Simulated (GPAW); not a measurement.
Crystal: InAu3.

```
CELL_PARAMETERS angstrom
3.16059 0.00000 0.00000
-1.58029 2.73715 0.00000
0.00000 0.00000 9.05757
ATOMIC_POSITIONS crystal
Au 0.33333 0.66667 0.75160
Au 0.33333 0.66667 0.24840
Au 0.66667 0.33333 0.50000
In 0.66667 0.33333 0.00000
```

The cell comes from a database or a generator and needn't be the stable form of this composition.

```yaml
Program: GPAW 26.7.0
Task: relaxation of cell and atoms
Functional: PBEsol
Dispersion: D4
Potentials_or_basis: PAW data sets generated in the run's folder for this functional
Cutoff: 600 eV
Basis: pw
k_mesh: 6 × 6 × 2
Occupations: fermi-dirac, width 0.05 eV
Spin: no spin polarisation
```

At the start: pressure -8.9 GPa; volume 19.59 Å³/atom.

Q: How do energy, volume and symmetry change on relaxing?

A: Over 7 steps the energy falls by 44.2 meV/atom and the volume is 18.13 Å³/atom (-7.5 %); space group P-6m2 (No. 187, to 0.05 Å).

The path:
```tsv
step	energy change (eV)	largest force (eV/Å)	pressure (GPa)	volume (Å³)
1	0.0000	0.0093	-8.89	78.36
2	-0.0476	0.0018	-7.80	77.45
3	-0.1715	0.0835	1.70	71.77
4	-0.1761	0.0593	-0.22	72.69
5	-0.1763	0.0542	-0.02	72.59
6	-0.1764	0.0402	0.10	72.53
7	-0.1767	0.0147	0.13	72.51
```

Final structure:
```cif
data_structure
_symmetry_space_group_name_H-M 'P 1'
_symmetry_Int_Tables_number 1
_cell_length_a 3.0871
_cell_length_b 3.0871
_cell_length_c 8.7852
_cell_angle_alpha 90.000
_cell_angle_beta 90.000
_cell_angle_gamma 120.000
_cell_volume 72.51
loop_
_atom_site_label
_atom_site_type_symbol
_atom_site_fract_x
_atom_site_fract_y
_atom_site_fract_z
_atom_site_occupancy
Au1 Au 0.33333 0.66667 0.75231 1
Au2 Au 0.33333 0.66667 0.24769 1
Au3 Au 0.66667 0.33333 0.50000 1
In1 In 0.66667 0.33333 0.00000 1
```

Caveat: the k mesh is coarse (spacing up to 0.38 Å⁻¹), so the values aren't converged; with this Au data set, volumes or pressures lay over 1.5 % or 2 GPa off other programs in two to four cells of ten; the real-space grid changes only in steps as the cell moves; pairwise dispersion overbinds metals, which lowers pressure and volume.

Timing: the PBEsol+D4 cell relaxation behind this (4 atoms in its input) took 6.6 min of wall time on one thread of Arm Neoverse V1. The host was shared with other jobs, which can slow a run.
